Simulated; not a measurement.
# C6H18N2O2Ti: single points with varied inputs

Aim: run C6H18N2O2Ti under a spread of inputs, and see what each costs and gives.

Program: an electronic-structure code, Gaussian basis. Level of theory: the settings change from run to run. These are calculated values, not measurements.

## (1) The geometry

The structure was relaxed beforehand with PBE0-D4 in a triple-zeta def2 set.

29 atoms, charge 0, spin multiplicity 1.

Atoms are counted from 1 here; the program's logs count them from 0.

Bond lengths: C1–C2 1.515 Å, C1–H12 1.093 Å, C1–H13 1.091 Å, C1–H14 1.092 Å, C2–N3 1.446 Å, C2–H15 1.102 Å, C2–H16 1.102 Å, N3–C4 1.445 Å, N3–Ti5 1.890 Å, C4–H17 1.100 Å, C4–H18 1.100 Å, C4–H19 1.091 Å, Ti5–O6 1.833 Å, Ti5–O7 1.818 Å, Ti5–N8 1.884 Å, O6–H20 0.958 Å, O7–H21 0.957 Å, N8–C9 1.438 Å and more. Angles: C2–C1–H12 111.1°, C2–C1–H13 111.5°, C2–C1–H14 109.9°, H12–C1–H13 107.9°, H12–C1–H14 107.9°, H13–C1–H14 108.4°, C1–C2–N3 113.9°, C1–C2–H15 109.2°, C1–C2–H16 109.6°, N3–C2–H15 108.5°, N3–C2–H16 109.6°, H15–C2–H16 105.7°, C2–N3–C4 111.9°, C2–N3–Ti5 127.0°, C4–N3–Ti5 121.1°, N3–C4–H17 111.2°, N3–C4–H18 111.3°, N3–C4–H19 110.9° and more.

## (2) B3LYP5/6-31G

Set apart from the defaults: density fitting with def2-universal-jkfit, finite nuclei, relativity set to none, the search for lower states set to light.

Input file in.yaml:

```yaml
crystal:
  periodic: [false, false, false]
  atoms:
    - {symbol: C, position_ang: [-1.455903, -1.858699, -0.856562]}
    - {symbol: C, position_ang: [-2.394872, -0.828626, -0.262206]}
    - {symbol: N, position_ang: [-1.795984, 0.474569, -0.078208]}
    - {symbol: C, position_ang: [-2.691128, 1.387772, 0.594400]}
    - {symbol: Ti, position_ang: [-0.084231, 1.031675, -0.652678]}
    - {symbol: O, position_ang: [0.400621, 0.387467, -2.299261]}
    - {symbol: O, position_ang: [-0.020754, 2.848506, -0.620736]}
    - {symbol: N, position_ang: [1.131369, 0.315711, 0.595561]}
    - {symbol: C, position_ang: [0.886224, -0.323351, 1.860575]}
    - {symbol: C, position_ang: [2.525748, 0.343723, 0.195896]}
    - {symbol: C, position_ang: [3.065992, -1.005908, -0.252227]}
    - {symbol: H, position_ang: [-0.576200, -2.001316, -0.223062]}
    - {symbol: H, position_ang: [-1.109991, -1.560518, -1.847657]}
    - {symbol: H, position_ang: [-1.965835, -2.820086, -0.945067]}
    - {symbol: H, position_ang: [-2.755658, -1.188500, 0.715080]}
    - {symbol: H, position_ang: [-3.291215, -0.737277, -0.896505]}
    - {symbol: H, position_ang: [-2.942837, 1.026863, 1.602546]}
    - {symbol: H, position_ang: [-3.636021, 1.498646, 0.042971]}
    - {symbol: H, position_ang: [-2.239895, 2.376271, 0.687636]}
    - {symbol: H, position_ang: [0.480192, 0.883848, -3.114322]}
    - {symbol: H, position_ang: [0.550024, 3.453195, -0.147499]}
    - {symbol: H, position_ang: [1.461951, 0.155826, 2.666356]}
    - {symbol: H, position_ang: [-0.171752, -0.255328, 2.115221]}
    - {symbol: H, position_ang: [1.159309, -1.387939, 1.855728]}
    - {symbol: H, position_ang: [3.134410, 0.739265, 1.024001]}
    - {symbol: H, position_ang: [2.643174, 1.056068, -0.630017]}
    - {symbol: H, position_ang: [2.491977, -1.370227, -1.106868]}
    - {symbol: H, position_ang: [4.114368, -0.921813, -0.549803]}
    - {symbol: H, position_ang: [3.007317, -1.747915, 0.546910]}
basis:
  gaussian: {orbitals: 6-31G, fitting: {mean_field: def2-universal-jkfit}, nuclear_model: gaussian}
hamiltonian: {xc: {name: B3LYP5}, pseudopotentials: {relativity: none}}
scf: {lower_state_search: light}
```

On the command line:

```bash
> dft run in.yaml --threads 11 --pin off --events-out ev --progress --plain --max-ram 174080MiB --backend cpu
```

Log:

```text
Functional definition: B3LYP5
  name "B3LYP5"
  cite "Stephens, Devlin, Chabalowski & Frisch, J. Phys. Chem. 98, 11623 (1994) doi:10.1021/j100096a001"
  cite "Becke, Phys. Rev. A 38, 3098 (1988) doi:10.1103/PhysRevA.38.3098"
  cite "Lee, Yang & Parr, Phys. Rev. B 37, 785 (1988) doi:10.1103/PhysRevB.37.785"
  cite "Vosko, Wilk & Nusair, Can. J. Phys. 58, 1200 (1980) doi:10.1139/p80-159"
  parameter a0 = 0.2
  parameter ax = 0.72
  parameter ac = 0.81
  exchange = (1 - a0 - ax)*slater_x + ax*b88_x + a0*exact_x
  correlation = (1 - ac)*vwn5_c + ac*lyp_c
1346 factors; integrals over basis functions are off by at most 4.0e-2 eV
mean field evaluation 1: about -36664.3533 eV, gradient 1.2e2 eV
mean field evaluation 2: about -36283.1669 eV, gradient 4.7e2 eV
mean field evaluation 4: about -36684.0273 eV, gradient 7.2e1 eV
mean field evaluation 8: about -36694.2593 eV, gradient 5.1e-1 eV
mean field evaluation 16: about -36694.2620 eV, gradient 7.8e-4 eV
mean field -36694.26197363 eV, -1348.4892552667 hartree, gradient 4.2e-5 eV, S^2 0.000000; 0 other end points of the search recorded, 0 dependent functions left out
reference -36694.26238933 eV, -1348.4892705434 hartree; 53, 53 occupied and 102, 102 virtual orbitals, 1346 factors
Total energy: -36694.26238933 eV, -1348.4892705434 hartree
```

Wall time 1.9 s (11 threads of AMD EPYC 7R13, shared host).

## (3) revPBE0/ANO-RCC-VTZP

Set apart from the defaults: coordinates scaled by 0.96, D4 dispersion, relativity set to scalar.

Input file in.yaml:

```yaml
crystal:
  periodic: [false, false, false]
  atoms:
    - {symbol: C, position_ang: [-1.397666, -1.784351, -0.822300]}
    - {symbol: C, position_ang: [-2.299077, -0.795481, -0.251718]}
    - {symbol: N, position_ang: [-1.724144, 0.455586, -0.075079]}
    - {symbol: C, position_ang: [-2.583483, 1.332261, 0.570624]}
    - {symbol: Ti, position_ang: [-0.080862, 0.990408, -0.626571]}
    - {symbol: O, position_ang: [0.384596, 0.371969, -2.207291]}
    - {symbol: O, position_ang: [-0.019923, 2.734565, -0.595906]}
    - {symbol: N, position_ang: [1.086114, 0.303083, 0.571739]}
    - {symbol: C, position_ang: [0.850775, -0.310417, 1.786152]}
    - {symbol: C, position_ang: [2.424718, 0.329974, 0.188060]}
    - {symbol: C, position_ang: [2.943353, -0.965672, -0.242138]}
    - {symbol: H, position_ang: [-0.553152, -1.921263, -0.214139]}
    - {symbol: H, position_ang: [-1.065592, -1.498097, -1.773750]}
    - {symbol: H, position_ang: [-1.887202, -2.707282, -0.907264]}
    - {symbol: H, position_ang: [-2.645432, -1.140960, 0.686477]}
    - {symbol: H, position_ang: [-3.159566, -0.707785, -0.860645]}
    - {symbol: H, position_ang: [-2.825123, 0.985788, 1.538444]}
    - {symbol: H, position_ang: [-3.490580, 1.438700, 0.041252]}
    - {symbol: H, position_ang: [-2.150300, 2.281220, 0.660130]}
    - {symbol: H, position_ang: [0.460984, 0.848494, -2.989749]}
    - {symbol: H, position_ang: [0.528023, 3.315067, -0.141599]}
    - {symbol: H, position_ang: [1.403473, 0.149593, 2.559702]}
    - {symbol: H, position_ang: [-0.164882, -0.245115, 2.030612]}
    - {symbol: H, position_ang: [1.112936, -1.332421, 1.781499]}
    - {symbol: H, position_ang: [3.009033, 0.709695, 0.983041]}
    - {symbol: H, position_ang: [2.537447, 1.013825, -0.604817]}
    - {symbol: H, position_ang: [2.392298, -1.315418, -1.062593]}
    - {symbol: H, position_ang: [3.949793, -0.884940, -0.527811]}
    - {symbol: H, position_ang: [2.887025, -1.677998, 0.525034]}
basis:
  gaussian: {orbitals: ANO-RCC-VTZP}
hamiltonian: {xc: {name: revPBE0}, dispersion: d4, pseudopotentials: {relativity: scalar}}
output: {forces: true}
```

On the command line:

```bash
> dft run in.yaml --threads 11 --pin off --events-out ev --progress --plain --max-ram 174080MiB --backend cuda --devices 0, --max-vram 75GiB
```

Log, cut to the lines that bear on the results:

```text
Functional definition: revPBE0
  name "revPBE0"
  cite "Zhang & Yang, Phys. Rev. Lett. 80, 890 (1998) doi:10.1103/PhysRevLett.80.890"
  cite "Adamo & Barone, J. Chem. Phys. 110, 6158 (1999) doi:10.1063/1.478522"
  cite "Perdew, Burke & Ernzerhof, Phys. Rev. Lett. 77, 3865 (1996) doi:10.1103/PhysRevLett.77.3865"
[...]
3915 factors; their error is unknown
[...]
mean field -36830.71624483 eV, -1353.5038572413 hartree, gradient 2.9e-5 eV, S^2 0.000000; 0 other end points of the search recorded, 0 dependent functions left out
[...]
reference -36830.71634709 eV, -1353.5038609992 hartree; 53, 53 occupied and 558, 558 virtual orbitals, 3915 factors
Total energy: -36832.64412750 eV, -1353.5747056226 hartree
Relativity: scalar
Atom 0 at    -1.397666    -1.784351    -0.822300 Å, force     0.176590    -0.498412    -0.196130 eV/Å
[...]
Atom 19 at     0.460984     0.848494    -2.989749 Å, force     0.256380     1.027222    -2.051070 eV/Å
Atom 20 at     0.528023     3.315067    -0.141599 Å, force     1.287314     1.604031     1.055704 eV/Å
Atom 21 at     1.403473     0.149593     2.559702 Å, force     0.829422     0.665631     1.281029 eV/Å
Atom 22 at    -0.164882    -0.245115     2.030612 Å, force    -1.594539     0.033285     0.513418 eV/Å
Atom 23 at     1.112936    -1.332421     1.781499 Å, force     0.370299    -1.604600     0.093613 eV/Å
Atom 24 at     3.009033     0.709695     0.983041 Å, force     0.962291     0.655275     1.189508 eV/Å
Atom 25 at     2.537447     1.013825    -0.604817 Å, force     0.304879     1.108516    -1.209509 eV/Å
Atom 26 at     2.392298    -1.315418    -1.062593 Å, force    -0.828034    -0.599571    -1.289557 eV/Å
Atom 27 at     3.949793    -0.884940    -0.527811 Å, force     1.586285     0.056381    -0.465333 eV/Å
Atom 28 at     2.887025    -1.677998     0.525034 Å, force    -0.056306    -1.159522     1.165971 eV/Å
Dipole moment:     0.091017     0.090095     0.148072 e Å
```

It took 16 s on 1 × H100 with 11 threads of AMD EPYC 7R13, shared host; peak host memory 2.6 GiB.

Largest force 2.312 eV/Å, dipole 0.94 D.

## (4) SPW92/def2-mTZVPP

This run has charge -1, multiplicity 2.

Input file in.yaml:

```yaml
crystal:
  periodic: [false, false, false]
  atoms:
    - {symbol: C, position_ang: [-1.455903, -1.858699, -0.856562]}
    - {symbol: C, position_ang: [-2.394872, -0.828626, -0.262206]}
    - {symbol: N, position_ang: [-1.795984, 0.474569, -0.078208]}
    - {symbol: C, position_ang: [-2.691128, 1.387772, 0.594400]}
    - {symbol: Ti, position_ang: [-0.084231, 1.031675, -0.652678]}
    - {symbol: O, position_ang: [0.400621, 0.387467, -2.299261]}
    - {symbol: O, position_ang: [-0.020754, 2.848506, -0.620736]}
    - {symbol: N, position_ang: [1.131369, 0.315711, 0.595561]}
    - {symbol: C, position_ang: [0.886224, -0.323351, 1.860575]}
    - {symbol: C, position_ang: [2.525748, 0.343723, 0.195896]}
    - {symbol: C, position_ang: [3.065992, -1.005908, -0.252227]}
    - {symbol: H, position_ang: [-0.576200, -2.001316, -0.223062]}
    - {symbol: H, position_ang: [-1.109991, -1.560518, -1.847657]}
    - {symbol: H, position_ang: [-1.965835, -2.820086, -0.945067]}
    - {symbol: H, position_ang: [-2.755658, -1.188500, 0.715080]}
    - {symbol: H, position_ang: [-3.291215, -0.737277, -0.896505]}
    - {symbol: H, position_ang: [-2.942837, 1.026863, 1.602546]}
    - {symbol: H, position_ang: [-3.636021, 1.498646, 0.042971]}
    - {symbol: H, position_ang: [-2.239895, 2.376271, 0.687636]}
    - {symbol: H, position_ang: [0.480192, 0.883848, -3.114322]}
    - {symbol: H, position_ang: [0.550024, 3.453195, -0.147499]}
    - {symbol: H, position_ang: [1.461951, 0.155826, 2.666356]}
    - {symbol: H, position_ang: [-0.171752, -0.255328, 2.115221]}
    - {symbol: H, position_ang: [1.159309, -1.387939, 1.855728]}
    - {symbol: H, position_ang: [3.134410, 0.739265, 1.024001]}
    - {symbol: H, position_ang: [2.643174, 1.056068, -0.630017]}
    - {symbol: H, position_ang: [2.491977, -1.370227, -1.106868]}
    - {symbol: H, position_ang: [4.114368, -0.921813, -0.549803]}
    - {symbol: H, position_ang: [3.007317, -1.747915, 0.546910]}
basis:
  gaussian: {orbitals: def2-mTZVPP}
total_charge: -1
magnetization: {spin_polarized: true, initial_magnetization: 1}
hamiltonian: {xc: {name: SPW92}}
output: {forces: true}
```

Same command.

Log, cut to the lines that bear on the results:

```text
Functional definition: SPW92
  name "SPW92"
  cite "Dirac, Proc. Camb. Phil. Soc. 26, 376 (1930) doi:10.1017/S0305004100016108"
  cite "Slater, Phys. Rev. 81, 385 (1951) doi:10.1103/PhysRev.81.385"
  cite "Perdew & Wang, Phys. Rev. B 45, 13244 (1992) doi:10.1103/PhysRevB.45.13244"
[...]
3100 factors; their error is unknown
[...]
mean field -36543.74002598 eV, -1342.9576757183 hartree, gradient 3.6e-6 eV, S^2 0.751217; 8 other end points of the search recorded, 0 dependent functions left out
[...]
reference -36543.74010138 eV, -1342.9576784890 hartree; 54, 53 occupied and 279, 280 virtual orbitals, 3100 factors
Total energy: -36543.74010138 eV, -1342.9576784890 hartree
Atom 0 at    -1.455903    -1.858699    -0.856562 Å, force    -0.354429     0.332236     0.214123 eV/Å
Atom 1 at    -2.394872    -0.828626    -0.262206 Å, force     0.661812     0.457709     0.102286 eV/Å
[...]
Atom 19 at     0.480192     0.883848    -3.114322 Å, force    -0.041343     0.727081    -1.044985 eV/Å
Atom 20 at     0.550024     3.453195    -0.147499 Å, force     0.752640     0.559595     0.465976 eV/Å
Atom 21 at     1.461951     0.155826     2.666356 Å, force     0.211248     0.146073     0.364066 eV/Å
Atom 22 at    -0.171752    -0.255328     2.115221 Å, force    -0.492113     0.072243     0.031017 eV/Å
Atom 23 at     1.159309    -1.387939     1.855728 Å, force     0.147183    -0.521465     0.008353 eV/Å
Atom 24 at     3.134410     0.739265     1.024001 Å, force     0.267029     0.148176     0.354137 eV/Å
Atom 25 at     2.643174     1.056068    -0.630017 Å, force    -0.054769     0.247603    -0.289299 eV/Å
Atom 26 at     2.491977    -1.370227    -1.106868 Å, force    -0.282024    -0.054068    -0.314316 eV/Å
Atom 27 at     4.114368    -0.921813    -0.549803 Å, force     0.386537     0.012289    -0.114385 eV/Å
Atom 28 at     3.007317    -1.747915     0.546910 Å, force    -0.067342    -0.261626     0.315390 eV/Å
Dipole moment:     0.063779    -0.714661     0.672457 e Å
```

It took 9.5 s on 1 × H100 with 11 threads of AMD EPYC 7R13, shared host.

Largest force 1.274 eV/Å, ⟨S²⟩ 0.751.

## (5) RPA/6-31G

Set apart from the defaults: atoms shaken by 0.03 Å, a point charge of 0.50 e beside it, the search for lower states set to off.

Input file in.yaml:

```yaml
crystal:
  periodic: [false, false, false]
  atoms:
    - {symbol: C, position_ang: [-1.434286, -1.853568, -0.871144]}
    - {symbol: C, position_ang: [-2.361419, -0.825531, -0.260540]}
    - {symbol: N, position_ang: [-1.749006, 0.453162, -0.125436]}
    - {symbol: C, position_ang: [-2.700673, 1.395956, 0.616397]}
    - {symbol: Ti, position_ang: [-0.142428, 0.961019, -0.679363]}
    - {symbol: O, position_ang: [0.396230, 0.340432, -2.289122]}
    - {symbol: O, position_ang: [-0.049478, 2.877471, -0.624980]}
    - {symbol: N, position_ang: [1.132086, 0.336348, 0.559194]}
    - {symbol: C, position_ang: [0.921153, -0.329511, 1.861988]}
    - {symbol: C, position_ang: [2.512149, 0.380021, 0.198036]}
    - {symbol: C, position_ang: [3.033475, -1.004544, -0.276228]}
    - {symbol: H, position_ang: [-0.523387, -1.981713, -0.235292]}
    - {symbol: H, position_ang: [-1.150770, -1.553615, -1.826033]}
    - {symbol: H, position_ang: [-1.942789, -2.787448, -0.888812]}
    - {symbol: H, position_ang: [-2.750146, -1.207532, 0.691438]}
    - {symbol: H, position_ang: [-3.269926, -0.762874, -0.909028]}
    - {symbol: H, position_ang: [-2.937220, 0.987065, 1.612832]}
    - {symbol: H, position_ang: [-3.601589, 1.457097, 0.040337]}
    - {symbol: H, position_ang: [-2.232734, 2.362347, 0.673434]}
    - {symbol: H, position_ang: [0.464855, 0.829866, -3.069269]}
    - {symbol: H, position_ang: [0.582145, 3.448446, -0.169498]}
    - {symbol: H, position_ang: [1.461391, 0.176627, 2.665941]}
    - {symbol: H, position_ang: [-0.172160, -0.296234, 2.068650]}
    - {symbol: H, position_ang: [1.176407, -1.361963, 1.843338]}
    - {symbol: H, position_ang: [3.123809, 0.750838, 0.957056]}
    - {symbol: H, position_ang: [2.628455, 1.028755, -0.621067]}
    - {symbol: H, position_ang: [2.481680, -1.376730, -1.066133]}
    - {symbol: H, position_ang: [4.071133, -0.869420, -0.528341]}
    - {symbol: H, position_ang: [3.006325, -1.743855, 0.587362]}
basis:
  gaussian: {orbitals: 6-31G, point_charges: [{charge: 0.50, position_ang: [7.931, 0.099, 0.275]}]}
hamiltonian: {xc: {name: PBE}}
correlation: {method: rpa}
scf: {lower_state_search: off}
```

On the command line:

```bash
> dft run in.yaml --threads 11 --pin off --events-out ev --progress --plain --max-ram 174080MiB --backend cpu
```

Log, cut to the lines that bear on the results:

```text
Functional definition: PBE
  name "PBE"
  cite "Perdew, Burke & Ernzerhof, Phys. Rev. Lett. 77, 3865 (1996) doi:10.1103/PhysRevLett.77.3865"
  parent pbe
[...]
2156 factors; integrals over basis functions are off by at most 2.7e-4 eV
[...]
mean field -36680.93506515 eV, -1347.9995004135 hartree, gradient 3.4e-6 eV, S^2 0.000000; 0 other end points of the search recorded, 0 dependent functions left out
15 core orbitals not correlated: weight in the atoms' cores, before any rotation towards them, 1.000 or more for the frozen orbitals, at most 0.000 for the correlated occupied ones
reference -36584.01797384 eV, -1344.4378630006 hartree; 38, 38 occupied and 102, 102 virtual orbitals, 2156 factors
Total energy: -36640.50438966 eV, -1346.5137004941 hartree
Checks for a lower state left out: stability, starts, cluster_reference, orbital_swaps, neighbouring_geometries, increment
```

It took 3 s on 11 threads of AMD EPYC 7R13, shared host.

## (6) RPA/6-31G

This run has relativity set to none, correlated electrons set to all.

Input file in.yaml:

```yaml
crystal:
  periodic: [false, false, false]
  atoms:
    - {symbol: C, position_ang: [-1.455903, -1.858699, -0.856562]}
    - {symbol: C, position_ang: [-2.394872, -0.828626, -0.262206]}
    - {symbol: N, position_ang: [-1.795984, 0.474569, -0.078208]}
    - {symbol: C, position_ang: [-2.691128, 1.387772, 0.594400]}
    - {symbol: Ti, position_ang: [-0.084231, 1.031675, -0.652678]}
    - {symbol: O, position_ang: [0.400621, 0.387467, -2.299261]}
    - {symbol: O, position_ang: [-0.020754, 2.848506, -0.620736]}
    - {symbol: N, position_ang: [1.131369, 0.315711, 0.595561]}
    - {symbol: C, position_ang: [0.886224, -0.323351, 1.860575]}
    - {symbol: C, position_ang: [2.525748, 0.343723, 0.195896]}
    - {symbol: C, position_ang: [3.065992, -1.005908, -0.252227]}
    - {symbol: H, position_ang: [-0.576200, -2.001316, -0.223062]}
    - {symbol: H, position_ang: [-1.109991, -1.560518, -1.847657]}
    - {symbol: H, position_ang: [-1.965835, -2.820086, -0.945067]}
    - {symbol: H, position_ang: [-2.755658, -1.188500, 0.715080]}
    - {symbol: H, position_ang: [-3.291215, -0.737277, -0.896505]}
    - {symbol: H, position_ang: [-2.942837, 1.026863, 1.602546]}
    - {symbol: H, position_ang: [-3.636021, 1.498646, 0.042971]}
    - {symbol: H, position_ang: [-2.239895, 2.376271, 0.687636]}
    - {symbol: H, position_ang: [0.480192, 0.883848, -3.114322]}
    - {symbol: H, position_ang: [0.550024, 3.453195, -0.147499]}
    - {symbol: H, position_ang: [1.461951, 0.155826, 2.666356]}
    - {symbol: H, position_ang: [-0.171752, -0.255328, 2.115221]}
    - {symbol: H, position_ang: [1.159309, -1.387939, 1.855728]}
    - {symbol: H, position_ang: [3.134410, 0.739265, 1.024001]}
    - {symbol: H, position_ang: [2.643174, 1.056068, -0.630017]}
    - {symbol: H, position_ang: [2.491977, -1.370227, -1.106868]}
    - {symbol: H, position_ang: [4.114368, -0.921813, -0.549803]}
    - {symbol: H, position_ang: [3.007317, -1.747915, 0.546910]}
basis:
  gaussian: {orbitals: 6-31G}
hamiltonian: {xc: {name: HF}, pseudopotentials: {relativity: none}}
correlation: {method: rpa, electrons: all}
```

Launched as before.

Log:

```text
Functional definition: HF
  name "HF"
  cite "Fock, Z. Phys. 61, 126 (1930) doi:10.1007/BF01340294"
  parent pbe
  exchange = exact_x
  correlation = 0
2156 factors; integrals over basis functions are off by at most 2.4e-4 eV
mean field evaluation 1: about -36576.0627 eV, gradient 7.3e1 eV
mean field evaluation 2: about -36576.0637 eV, gradient 7.3e1 eV
mean field evaluation 4: about -36587.7900 eV, gradient 9.3e0 eV
mean field evaluation 8: about -36588.0581 eV, gradient 2.9e-1 eV
mean field -36588.05856928 eV, -1344.5863521441 hartree, gradient 6.2e-6 eV, S^2 0.000000; 0 other end points of the search recorded, 0 dependent functions left out
reference -36588.05856928 eV, -1344.5863521441 hartree; 53, 53 occupied and 102, 102 virtual orbitals, 2156 factors
Total energy: -36626.96384316 eV, -1346.0160945883 hartree
```

It took 4 s on 11 threads of AMD EPYC 7R13, shared host.

(Part 1 of 2 ends here.)
